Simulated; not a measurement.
**BH4InOZn: a spread of methods and bases**

How do the results and run time of BH4InOZn respond when the settings are drawn wide?

The runs use an electronic-structure code, Gaussian basis; the settings change from run to run.

## Step 1: The molecule

An earlier PBE0-D4 in a triple-zeta def2 set relaxation fixed the geometry. In takes a core potential in def2 sets; no spin-orbit term is included.

SMILES `[BH2][InH][O][ZnH]`, 8 atoms, charge 0, spin multiplicity 1.

Atoms are counted from 1 here; the program's logs count them from 0.

Bond lengths: B1–In2 2.241 Å, B1–H5 1.196 Å, B1–H6 1.196 Å, In2–O3 1.986 Å, In2–H7 1.728 Å, O3–Zn4 1.759 Å, Zn4–H8 1.516 Å. Angles: In2–B1–H5 121.5°, In2–B1–H6 121.5°, H5–B1–H6 117.1°, B1–In2–O3 111.9°, B1–In2–H7 136.2°, O3–In2–H7 111.9°, In2–O3–Zn4 138.0°, O3–Zn4–H8 177.7°.

## Step 2: RPBE/def2-TZVPP

Options: D3(BJ) with three-body dispersion.

The input, in.yaml:

```yaml
crystal:
  periodic: [false, false, false]
  atoms:
    - {symbol: B, position_ang: [-0.734920, 2.259669, -0.227812]}
    - {symbol: In, position_ang: [0.635273, 0.486881, -0.210433]}
    - {symbol: O, position_ang: [-0.325457, -1.185656, 0.263557]}
    - {symbol: Zn, position_ang: [0.046674, -2.891778, 0.473286]}
    - {symbol: H, position_ang: [-1.323927, 2.583832, -1.216808]}
    - {symbol: H, position_ang: [-0.919608, 2.915236, 0.755140]}
    - {symbol: H, position_ang: [2.314114, 0.204463, -0.504796]}
    - {symbol: H, position_ang: [0.307852, -4.372657, 0.667866]}
basis:
  gaussian: {orbitals: def2-TZVPP}
hamiltonian: {xc: {name: RPBE}, dispersion: d3bjatm}
output: {forces: true}
```

The run is started by

```
> dft run in.yaml --threads 2 --pin off --events-out ev --progress --plain --max-ram 32768MiB --backend cpu
```

The log of the run:

```text
Functional definition: RPBE
  name "RPBE"
  cite "Hammer, Hansen & Nørskov, Phys. Rev. B 59, 7413 (1999) doi:10.1103/PhysRevB.59.7413"
  cite "Perdew, Burke & Ernzerhof, Phys. Rev. Lett. 77, 3865 (1996) doi:10.1103/PhysRevLett.77.3865"
  parameter kappa = 0.804
  parameter beta = 0.06672455060314922
  exchange = rpbe_x(kappa = kappa, mu = beta*pi^2/3)
  correlation = pbe_c(beta = beta)
1443 factors; their error is unknown
mean field evaluation 1: about -56367.2016 eV, gradient 9.9e1 eV
mean field evaluation 2: about -56203.3815 eV, gradient 2.4e2 eV
mean field evaluation 4: about -56381.9709 eV, gradient 2.9e1 eV
mean field evaluation 8: about -56382.5394 eV, gradient 7.7e-1 eV
mean field evaluation 16: about -56382.5207 eV, gradient 3.9e-3 eV
mean field -56382.52069041 eV, -2072.0194179273 hartree, gradient 4.3e-5 eV, S^2 0.000000; 0 other end points of the search recorded, 0 dependent functions left out
the calculation of the forces begins
reference -56382.52075472 eV, -2072.0194202907 hartree; 34, 34 occupied and 198, 198 virtual orbitals, 1443 factors
Total energy: -56383.50730310 eV, -2072.0556752751 hartree
Atom 0 at    -0.734920     2.259669    -0.227812 Å, force     0.010192    -0.068550     0.009541 eV/Å
Atom 1 at     0.635273     0.486881    -0.210433 Å, force     0.136344     0.397326    -0.094878 eV/Å
Atom 2 at    -0.325457    -1.185656     0.263557 Å, force    -0.485399    -0.030492     0.103709 eV/Å
Atom 3 at     0.046674    -2.891778     0.473286 Å, force     0.193395    -0.316485     0.013782 eV/Å
Atom 4 at    -1.323927     2.583832    -1.216808 Å, force    -0.049893     0.020793    -0.137876 eV/Å
Atom 5 at    -0.919608     2.915236     0.755140 Å, force     0.004712     0.066640     0.132818 eV/Å
Atom 6 at     2.314114     0.204463    -0.504796 Å, force     0.203216    -0.050254    -0.032788 eV/Å
Atom 7 at     0.307852    -4.372657     0.667866 Å, force    -0.012566    -0.018978     0.005692 eV/Å
Dipole moment:     0.059530     0.245977    -0.052937 e Å
```

It took 3.6 s on 2 threads of AMD EPYC 7R13, shared host.

Largest force 0.497 eV/Å, dipole 1.24 D.

## Step 3: PBEsol/def2-SVPD

Options: finite nuclei.

Changes to in.yaml since step 2:

```diff
@@ -12,4 +12,4 @@
 basis:
-  gaussian: {orbitals: def2-TZVPP}
-hamiltonian: {xc: {name: RPBE}, dispersion: d3bjatm}
+  gaussian: {orbitals: def2-SVPD, nuclear_model: gaussian}
+hamiltonian: {xc: {name: PBEsol}}
 output: {forces: true}
```

Launched as before.

The log of the run:

```text
Functional definition: PBEsol
  name "PBEsol"
  cite "Perdew et al., Phys. Rev. Lett. 100, 136406 (2008) doi:10.1103/PhysRevLett.100.136406"
  cite "Perdew, Burke & Ernzerhof, Phys. Rev. Lett. 77, 3865 (1996) doi:10.1103/PhysRevLett.77.3865"
  parent pbesol
  exchange = pbesol_x
  correlation = pbesol_c
1332 factors; their error is unknown
mean field evaluation 1: about -56291.6761 eV, gradient 9.2e1 eV
mean field evaluation 2: about -56128.7252 eV, gradient 2.1e2 eV
mean field evaluation 4: about -56306.0273 eV, gradient 1.8e1 eV
mean field evaluation 8: about -56306.7000 eV, gradient 1.2e0 eV
mean field evaluation 16: about -56306.6630 eV, gradient 3.2e-4 eV
mean field -56306.66298530 eV, -2069.2316986827 hartree, gradient 6.2e-5 eV, S^2 0.000000; 0 other end points of the search recorded, 0 dependent functions left out
the calculation of the forces begins
reference -56306.66305097 eV, -2069.2317010962 hartree; 34, 34 occupied and 107, 107 virtual orbitals, 1332 factors
Total energy: -56306.66305097 eV, -2069.2317010962 hartree
Atom 0 at    -0.734920     2.259669    -0.227812 Å, force     0.303168    -0.459898     0.015258 eV/Å
Atom 1 at     0.635273     0.486881    -0.210433 Å, force     0.182552     0.565091    -0.132333 eV/Å
Atom 2 at    -0.325457    -1.185656     0.263557 Å, force    -0.372354    -0.460663     0.152705 eV/Å
Atom 3 at     0.046674    -2.891778     0.473286 Å, force     0.084449    -0.113416     0.001907 eV/Å
Atom 4 at    -1.323927     2.583832    -1.216808 Å, force    -0.228313     0.119336    -0.446431 eV/Å
Atom 5 at    -0.919608     2.915236     0.755140 Å, force    -0.047840     0.268444     0.438269 eV/Å
Atom 6 at     2.314114     0.204463    -0.504796 Å, force     0.111765    -0.025358    -0.018331 eV/Å
Atom 7 at     0.307852    -4.372657     0.667866 Å, force    -0.033428     0.106463    -0.011043 eV/Å
Dipole moment:     0.073816     0.213927    -0.050481 e Å
```

Run time: 2.5 s. Hardware: 2 threads of AMD EPYC 7R13, shared host.

Largest force 0.612 eV/Å, dipole 1.11 D.

## Step 4: B3LYP5/STO-3G

Changes to in.yaml since step 3:

```diff
@@ -12,4 +12,3 @@
 basis:
-  gaussian: {orbitals: def2-SVPD, nuclear_model: gaussian}
-hamiltonian: {xc: {name: PBEsol}}
-output: {forces: true}
+  gaussian: {orbitals: STO-3G}
+hamiltonian: {xc: {name: B3LYP5}}
```

Launched as before.

The log of the run:

```text
Functional definition: B3LYP5
  name "B3LYP5"
  cite "Stephens, Devlin, Chabalowski & Frisch, J. Phys. Chem. 98, 11623 (1994) doi:10.1021/j100096a001"
  cite "Becke, Phys. Rev. A 38, 3098 (1988) doi:10.1103/PhysRevA.38.3098"
  cite "Lee, Yang & Parr, Phys. Rev. B 37, 785 (1988) doi:10.1103/PhysRevB.37.785"
  cite "Vosko, Wilk & Nusair, Can. J. Phys. 58, 1200 (1980) doi:10.1139/p80-159"
  parameter a0 = 0.2
  parameter ax = 0.72
  parameter ac = 0.81
  exchange = (1 - a0 - ax)*slater_x + ax*b88_x + a0*exact_x
  correlation = (1 - ac)*vwn5_c + ac*lyp_c
724 factors; integrals over basis functions are off by at most 2.4e-4 eV
mean field evaluation 1: about -204246.0362 eV, gradient 3.1e2 eV
mean field evaluation 2: about -204070.9730 eV, gradient 3.2e2 eV
mean field evaluation 4: about -205185.0866 eV, gradient 9.6e1 eV
mean field evaluation 8: about -205269.3241 eV, gradient 7.8e1 eV
mean field evaluation 16: about -205287.4879 eV, gradient 6.7e0 eV
mean field evaluation 32: about -205287.6031 eV, gradient 4.7e-2 eV
mean field evaluation 64: about -205284.9381 eV, gradient 2.0e1 eV
mean field evaluation 96: about -205287.6013 eV, gradient 3.8e-1 eV
mean field evaluation 128: about -205287.6116 eV, gradient 2.3e0 eV
mean field evaluation 160: about -205287.6687 eV, gradient 4.6e-1 eV
mean field evaluation 192: about -205287.5982 eV, gradient 6.8e-1 eV
mean field evaluation 224: about -205287.6048 eV, gradient 3.7e-1 eV
mean field evaluation 256: about -205287.5982 eV, gradient 3.6e-1 eV
mean field -205287.60314952 eV, -7544.1802668096 hartree, gradient 5.7e-6 eV, S^2 0.000000; 7 other end points of the search recorded, 0 dependent functions left out
reference -205287.60337183 eV, -7544.1802749795 hartree; 48, 48 occupied and 11, 11 virtual orbitals, 724 factors
Total energy: -205287.60337183 eV, -7544.1802749795 hartree
```

It took 40 s on 2 threads of AMD EPYC 7R13, shared host.

## Step 5: RPA/def2-mTZVPP

Options: multiplicity 3, density fitting with def2-universal-jkfit.

Changes to in.yaml since step 4:

```diff
@@ -12,3 +12,5 @@
 basis:
-  gaussian: {orbitals: STO-3G}
-hamiltonian: {xc: {name: B3LYP5}}
+  gaussian: {orbitals: def2-mTZVPP, fitting: {mean_field: def2-universal-jkfit}}
+magnetization: {spin_polarized: true, initial_magnetization: 2}
+hamiltonian: {xc: {name: r2SCAN}}
+correlation: {method: rpa}
```

The command is unchanged.

The log of the run:

```text
Functional definition: r2SCAN
  name "r2SCAN"
  cite "Furness, Kaplan, Ning, Perdew & Sun, J. Phys. Chem. Lett. 11, 8208 (2020) doi:10.1021/acs.jpclett.0c02405"
  cite "Furness, Kaplan, Ning, Perdew & Sun, J. Phys. Chem. Lett. 11, 9248 (2020) doi:10.1021/acs.jpclett.0c03077"
  parent r2scan
  parameter k0 = 0.174
  parameter k1 = 0.065
  parameter a1 = 4.9479
  exchange = r2scan_x(k0 = k0, k1 = k1, a1 = a1)
  correlation = r2scan_c
706 factors; integrals over basis functions are off by at most 8.7e-1 eV
mean field evaluation 1: about -56351.8715 eV, gradient 8.2e1 eV
mean field evaluation 2: about -56351.8715 eV, gradient 8.2e1 eV
mean field evaluation 4: about -56373.6592 eV, gradient 3.8e1 eV
mean field evaluation 8: about -56379.3528 eV, gradient 5.8e0 eV
mean field evaluation 16: about -56379.6196 eV, gradient 7.1e-3 eV
mean field evaluation 32: about -56378.0015 eV, gradient 4.0e-1 eV
mean field evaluation 64: about -56349.1431 eV, gradient 7.1e1 eV
mean field evaluation 96: about -56374.4652 eV, gradient 4.6e0 eV
mean field -56379.61960470 eV, -2071.9128049938 hartree, gradient 4.0e-6 eV, S^2 2.015332; 5 other end points of the search recorded, 0 dependent functions left out
11 core orbitals not correlated, not the lowest: weight in the atoms' cores, before any rotation towards them, 1.000 or more for the frozen orbitals, at most 0.000 for the correlated occupied ones
reference -56292.63122605 eV, -2068.7160410416 hartree; 24, 22 occupied and 97, 99 virtual orbitals, 706 factors
Total energy: -56326.84887665 eV, -2069.9735165075 hartree
```

Run time: 26 s. Hardware: 2 threads of AMD EPYC 7R13, shared host.

⟨S²⟩ 2.015.

## Step 6: rPW86-PBE/def2-TZVP

Set apart from the defaults: multiplicity 3, a grid of angular degree 11, D3(BJ) dispersion.

Changes to in.yaml since step 5:

```diff
@@ -12,5 +12,5 @@
 basis:
-  gaussian: {orbitals: def2-mTZVPP, fitting: {mean_field: def2-universal-jkfit}}
+  gaussian: {orbitals: def2-TZVP, final_grid: {core_spheres: 5, valence_spheres: 4, degree: 11}}
 magnetization: {spin_polarized: true, initial_magnetization: 2}
-hamiltonian: {xc: {name: r2SCAN}}
-correlation: {method: rpa}
+hamiltonian: {xc: {name: rPW86-PBE}, dispersion: d3bj}
+output: {forces: true}
```

Same command.

The log of the run:

```text
Functional definition: rPW86-PBE
  name "rPW86-PBE"
  cite "Murray, Lee & Langreth, J. Chem. Theory Comput. 5, 2754 (2009) doi:10.1021/ct900365q"
  cite "Perdew, Burke & Ernzerhof, Phys. Rev. Lett. 77, 3865 (1996) doi:10.1103/PhysRevLett.77.3865"
  parent pbe
  exchange = rpw86_x
  correlation = pbe_c
1344 factors; their error is unknown
mean field evaluation 1: about -56373.9021 eV, gradient 1.1e2 eV
mean field evaluation 2: about -55975.6455 eV, gradient 2.9e2 eV
mean field evaluation 4: about -56289.8919 eV, gradient 1.4e2 eV
mean field evaluation 8: about -56395.6320 eV, gradient 6.1e1 eV
mean field evaluation 16: about -56412.9200 eV, gradient 2.2e-5 eV
mean field evaluation 32: about -56410.2457 eV, gradient 6.5e0 eV
mean field -56412.91997742 eV, -2073.1365711196 hartree, gradient 1.5e-5 eV, S^2 2.008575; 4 other end points of the search recorded, 0 dependent functions left out
the calculation of the forces begins
reference -56412.92016344 eV, -2073.1365779557 hartree; 35, 33 occupied and 149, 151 virtual orbitals, 1344 factors
Total energy: -56413.05393322 eV, -2073.1414939047 hartree
Atom 0 at    -0.734920     2.259669    -0.227812 Å, force    -0.968666     1.480040    -0.050251 eV/Å
Atom 1 at     0.635273     0.486881    -0.210433 Å, force    -0.170789     0.158559     0.009131 eV/Å
Atom 2 at    -0.325457    -1.185656     0.263557 Å, force    -0.123095     0.167099    -0.004993 eV/Å
Atom 3 at     0.046674    -2.891778     0.473286 Å, force    -0.062792    -0.693669     0.129047 eV/Å
Atom 4 at    -1.323927     2.583832    -1.216808 Å, force     0.364844    -0.732680    -0.603326 eV/Å
Atom 5 at    -0.919608     2.915236     0.755140 Å, force     0.617216    -0.525428     0.613893 eV/Å
Atom 6 at     2.314114     0.204463    -0.504796 Å, force     0.302630     0.128210    -0.082162 eV/Å
Atom 7 at     0.307852    -4.372657     0.667866 Å, force     0.040653     0.017870    -0.011339 eV/Å
Dipole moment:     0.511499    -0.494162    -0.021306 e Å
```

Run time: 11 s. Hardware: 2 threads of AMD EPYC 7R13, shared host.

Largest force 1.770 eV/Å, dipole 3.42 D, ⟨S²⟩ 2.009.

[end of part 1 of 2]
